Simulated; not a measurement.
# BN with one N vacancy: a line through an energy map

Aim: follow the energy of BN with one N vacancy (15 atoms in the cell, cell charge +3) along one coordinate, shift of N9 across the path, along [2 1 0], with the other held at path of N9 from its site (0) to the vacancy (1), 2.554 Å = 0.250.

Computed with an electronic-structure code (DFT PBE, scalar-relativistic, plane waves, PAW, unless a step's input says otherwise).

18 further runs of the same task are left out: 18 set aside as unsound or not needed.

## (1) The starting structure

Symmetry: P6_3mc, No. 186, hexagonal system. Conventional cell: a = 2.554 Å, b = 2.554 Å, c = 4.224 Å, α = 90.00°, β = 90.00°, γ = 120.00°. B (site symmetry 3m) has 4 N at 1.57 to 1.58 Å as nearest neighbours. N (site symmetry 3m) has 4 B at 1.57 to 1.58 Å as nearest neighbours.

Coordinates:

```cif
data_structure
_symmetry_space_group_name_H-M 'P6_3mc'
_symmetry_Int_Tables_number 186
_cell_length_a 2.5541
_cell_length_b 2.5541
_cell_length_c 4.2240
_cell_angle_alpha 90.000
_cell_angle_beta 90.000
_cell_angle_gamma 120.000
_cell_volume 23.86
loop_
_atom_site_label
_atom_site_type_symbol
_atom_site_symmetry_multiplicity
_atom_site_Wyckoff_symbol
_atom_site_fract_x
_atom_site_fract_y
_atom_site_fract_z
_atom_site_occupancy
B1 B 2 b 0.66667 0.33333 0.99983 1
N1 N 2 b 0.66667 0.33333 0.62517 1
```

It goes back to an entry of the Materials Project, which need not be the stable form.

This cell was relaxed beforehand with the same method: volume 5.97 Å³/atom, gap on the mesh 5.22 eV.

## (2) The scan

Atoms count from 1 in the order of the input.

An atom moved over a plane that holds its own site and a neighbouring vacancy.

- path of N9 from its site (0) to the vacancy (1), 2.554 Å: 11 values from −0.125 to 1.125
- shift of N9 across the path, along [2 1 0]: 9 values from −0.700 to 0.700 Å

Nothing else is relaxed (all other atoms held at the sites of the perfect crystal). Points are written as (first, second).

## (3) Grid point (0.250, −0.175 Å)

input.yaml

```yaml
crystal:
  lattice:
    - [-1.2770455854, -2.2119078376, -4.2240394007]
    - [-1.2770455854, -2.2119078376, 4.2240394007]
    - [-2.5540911709, 4.423815675, 0.0]
  atoms:
    - { symbol: B, position: [0.666752699, 0.6665806343, 0.8333333333] }
    - { symbol: B, position: [0.666752699, 0.6665806343, 0.3333333333] }
    - { symbol: B, position: [0.166752699, 0.1665806343, 0.8333333333] }
    - { symbol: B, position: [0.166752699, 0.1665806343, 0.3333333333] }
    - { symbol: B, position: [0.0834193657, 0.583247301, 0.1666666667] }
    - { symbol: B, position: [0.0834193657, 0.583247301, 0.6666666667] }
    - { symbol: B, position: [0.5834193657, 0.083247301, 0.1666666667] }
    - { symbol: B, position: [0.5834193657, 0.083247301, 0.6666666667] }
    - { symbol: "N", position: [0.8936392446, 0.5188113092, 0.4781126384] }
    - { symbol: "N", position: [0.3540806343, 0.979252699, 0.8333333333] }
    - { symbol: "N", position: [0.3540806343, 0.979252699, 0.3333333333] }
    - { symbol: "N", position: [0.270747301, 0.3959193657, 0.1666666667] }
    - { symbol: "N", position: [0.270747301, 0.3959193657, 0.6666666667] }
    - { symbol: "N", position: [0.770747301, 0.8959193657, 0.1666666667] }
    - { symbol: "N", position: [0.770747301, 0.8959193657, 0.6666666667] }
total_charge: 3
basis:
  ecutwfc: 420
kpoints:
  mp_grid: { grid: [6, 6, 6] }
hamiltonian:
  xc: pbe
  pseudopotentials: { kind: paw, paw: { folder: soft_1 } }
scf:
  occupations: { method: gaussian, width: 0.05 }
output:
  forces: true
  stress: true
  eigenvalues: true
  write_density: true
  write_potential: true
  elf: true
  volumetric_format: npy
```

On the command line:

```
$ dft run input.yaml --threads 4 --pin off --max-ram 8192MiB --backend cpu --events-out ev --progress --plain --runs-dir out
```

Log (excerpt; [...] marks lines left out):

```text
Warning: RAYON_NUM_THREADS=4 ignored (pool sized by the plan → 4); use --threads N
[...]
Pseudopotentials: kind: paw
Pseudopotential: B, paw, valence charge 3, recommended cutoff 420 eV (normal), <dir>
Pseudopotential: N, paw, valence charge 5, recommended cutoff 420 eV (normal), <dir>
Functional definition: PBE
[...]
Crystal: 15 atoms, lattice volume = 95.453 Å³
Basis set: ecut = 420 eV, 1881 PW (Γ), exchange–correlation on 72×72×72 points (8 copies of the dense FFT grid, shifted against one another)
Bands: 43, of which v1, the nominal top of the filled ones, is band 28 counted from 1 (27 counted from 0)
Symmetry: 1 space group operations
Space group: P1 (ITA 1), of the structure as read, at distance tolerance 4.6e-5 Å
k-points: 112 of 216 (time reversal used)
[...]
SCF iter   1: F=—  HF=-3986.293372 eV  |F-HF|=—  |Δ(HF+E_count)|=         —  Δρ=2.38e-1  dr2=5.93e1  ethr=3.10e-3  ⟨swp⟩=6.0  Hψ=19117  notcnv=0  defer=633
[...]
SCF iter  10: F=-3968.245167 eV  HF=-3968.245167 eV  |F-HF|=2.92e-9  |Δ(HF+E_count)|=   3.26e-8  Δρ=2.47e-6  dr2=8.66e-9  ethr=1.79e-10  ⟨swp⟩=18.4  Hψ=38867  notcnv=0
[...]
SCF converged after 10 iterations
Free energy (F): -3968.245167 eV
[...]
E sigma→0 (E₀):  -3968.242717 eV
Entropy (-TS):   -0.004899 eV (-0.327 meV/atom)
Fermi energy:    9.238491 eV
[...]
--- Forces (eV/Å), atoms counted from 1 ---
  atom   1  B     -0.00792886     0.26374327     4.71025042
  atom   2  B     -1.26156368     0.99815445     1.11885743
  atom   3  B      0.45187280     0.00854709     0.06734730
  atom   4  B      0.13064934     0.16117682     0.22725723
  atom   5  B     -3.33014375    -0.59649308    -2.82753024
  atom   6  B    -40.00382687    10.72672960   -28.22429594
  atom   7  B      0.81984648     1.75712694    -0.91748873
  atom   8  B      3.09903343     2.78355971    -1.69964367
[...]
--- Stress (GPa, compression-positive) ---
       75.248606     -16.760503      32.761507
      -16.760501      29.562343      -8.937837
       32.761506      -8.937842      39.363056
  P = ⅓ Tr σ = 48.0580 GPa (480.580 kbar)
--- Band table (eV; the first three rows and the last of 112) ---
[...]
```

Wall time 10 s (4 threads of Intel Xeon 6975P-C (Granite Rapids), shared host); peak memory 0.68 GiB.

Density in a lattice plane of the grid's cell (edges 4.94 and 4.94 Å, at 0.167 of the third edge), which holds B and N.

Ten even steps from '0' (0.11 e/Å³) to '9' (3.44 e/Å³):
```
100001122211111247999742
000011222110011369999621
000012221100001379986310
000112210000001367752100
001121100000001244321000
011111100000001122100000
011111100000001110000000
000011111111110000000000
000122233322110000000000
011234566542100000000000
012246899742100000000000
011368999631000000000000
001369996310000000000000
001367753100000000000000
001244321000000000000000
001121100000000000000000
001110000000011011000000
110000000001110111111111
110000000111111122233322
100000111122111234566642
```
Columns run along the first of these edges and rows up along the second, over one cell in 24 and 20 even steps from the bottom left corner. Atoms in the plane (fractional): B at (0.08, 0.58), B at (0.58, 0.08), N at (0.27, 0.40), N at (0.77, 0.90).

ELF in the same plane.

Values, 12 rows by 12 columns:
```
0.36 0.19 0.49 0.63 0.73 0.67 0.35 0.70 0.83 0.21 0.39 0.79
0.09 0.32 0.68 0.74 0.61 0.29 0.22 0.67 0.67 0.36 0.63 0.46
0.20 0.70 0.84 0.70 0.28 0.05 0.16 0.64 0.83 0.77 0.51 0.11
0.48 0.47 0.40 0.37 0.21 0.16 0.21 0.51 0.72 0.53 0.16 0.17
0.17 0.01 0.37 0.71 0.65 0.63 0.52 0.36 0.33 0.17 0.13 0.40
0.19 0.53 0.91 0.80 0.67 0.83 0.71 0.31 0.14 0.12 0.25 0.46
0.52 0.83 0.79 0.22 0.39 0.78 0.48 0.13 0.11 0.17 0.29 0.41
0.34 0.67 0.66 0.42 0.64 0.47 0.10 0.09 0.21 0.27 0.22 0.18
0.16 0.65 0.85 0.79 0.45 0.08 0.10 0.25 0.35 0.33 0.15 0.06
0.21 0.50 0.66 0.37 0.09 0.12 0.26 0.13 0.13 0.36 0.28 0.17
0.52 0.28 0.23 0.21 0.28 0.47 0.26 0.00 0.38 0.78 0.67 0.65
0.68 0.24 0.34 0.50 0.63 0.73 0.32 0.31 0.90 0.82 0.67 0.85
```
Columns run along the first of these edges and rows up along the second, over one cell in 12 and 12 even steps from the bottom left corner. Atoms in the plane (fractional): B at (0.08, 0.58), B at (0.58, 0.08), N at (0.27, 0.40), N at (0.77, 0.90).

Both are smooth fields of the valence electrons: close to the nuclei they are not physical.

Maxima of ELF outside the ion cores: 0.93 on the N–B line, 0.8 Å from N; 0.90 between the atoms, 0.6 Å from B.

## (4) Variant: ecutwfc 14.7 Ry, occupations.method fermi_dirac, occupations.width 0.025, accuracy low

Changes to input.yaml since step 3:

```diff
@@ -23,3 +23,3 @@
 basis:
-  ecutwfc: 420
+  ecutwfc: "14.7 Ry"
 kpoints:
@@ -30,10 +30,7 @@
 scf:
-  occupations: { method: gaussian, width: 0.05 }
+  occupations: { method: fermi_dirac, width: 0.025 }
 output:
   forces: true
+  eigenvalues: true
   stress: true
-  eigenvalues: true
-  write_density: true
-  write_potential: true
-  elf: true
-  volumetric_format: npy
+accuracy: low
```

On the command line:

```
$ dft run input.yaml --threads 4 --pin off --max-ram 8192MiB --backend cpu --events-out ev --progress --plain --runs-dir out
```

Log (excerpt; [...] marks lines left out):

```text
Warning: basis.ecutwfc = 200.00368890801178 eV is below the records' recommended 420 eV, and the density's cutoff is lower with it unless basis.ecutrho_ratio is high enough to keep the records' density cutoff: compare with a run at a higher cutoff
Warning: RAYON_NUM_THREADS=4 ignored (pool sized by the plan → 4); use --threads N
[...]
[... 4 set-up lines as earlier in the session ...]
[...]
Crystal: 15 atoms, lattice volume = 95.453 Å³
Basis set: ecut = 200.00368890801178 eV, 615 PW (Γ), exchange–correlation on 48×48×48 points (8 copies of the dense FFT grid, shifted against one another)
Bands: 43, of which v1, the nominal top of the filled ones, is band 28 counted from 1 (27 counted from 0)
[... 2 set-up lines as earlier in the session ...]
k-points: 112 of 216 (time reversal used)
[...]
SCF iter  10: F=-3944.254546 eV  HF=-3944.254546 eV  |F-HF|=1.18e-9  |Δ(HF+E_count)|=   6.02e-9  Δρ=1.73e-6  dr2=4.81e-9  ethr=1.79e-10  ⟨swp⟩=13.2  Hψ=24841  notcnv=0
[...]
SCF converged after 10 iterations
Free energy (F): -3944.254546 eV
[...]
E sigma→0 (E₀):  -3944.251602 eV
Entropy (-TS):   -0.005887 eV (-0.392 meV/atom)
Fermi energy:    9.649727 eV
[...]
--- Forces (eV/Å), atoms counted from 1 ---
  atom   1  B      0.02459018     0.31775632     3.10941953
  atom   2  B     -1.22247258     0.98049870     0.05951235
  atom   3  B      0.44056199     0.02261127    -0.20446745
  atom   4  B      0.14143216     0.15165380    -0.06059371
  atom   5  B     -2.20005584     0.08432971    -1.79943596
  atom   6  B    -40.78198898    11.71987112   -28.38182658
  atom   7  B     -0.33964084     1.08315297    -0.46743389
  atom   8  B      1.91295378     2.13379071    -1.26374018
[...]
--- Stress (GPa, compression-positive) ---
      103.302647     -17.123843      34.442749
      -17.123840      56.328736      -9.205263
       34.442755      -9.205266      68.194385
  P = ⅓ Tr σ = 75.9419 GPa (759.419 kbar)
--- Band table (eV; the first three rows and the last of 112) ---
[...]
```

Wall time 3.1 s (4 threads of Intel Xeon 6975P-C (Granite Rapids), shared host); peak memory 0.53 GiB.

```csv
run,ending,energy change,pressure (GPa),gap (eV),force (eV/Å),cycles,time
step 3,converged,0,48.1,0.00,55.46,10,10 s
variant,converged,+1.60 eV/atom (σ→0),75.9,0.00,57.12,10,3.1 s
```

Changing the cutoff, smearing and accuracy level moves the energy by +1.60 eV/atom (σ→0 values), and the pressure goes from 48.1 to 75.9 GPa and the largest force goes from 55.46 to 57.12 eV/Å. More than one kind of setting changed, and this run alone doesn't tell their shares apart. The log warns that the cutoff is under what these potentials recommend, so the shift holds truncation error. The variant is not converged in its settings.

(Continued in part 2 of 2.)
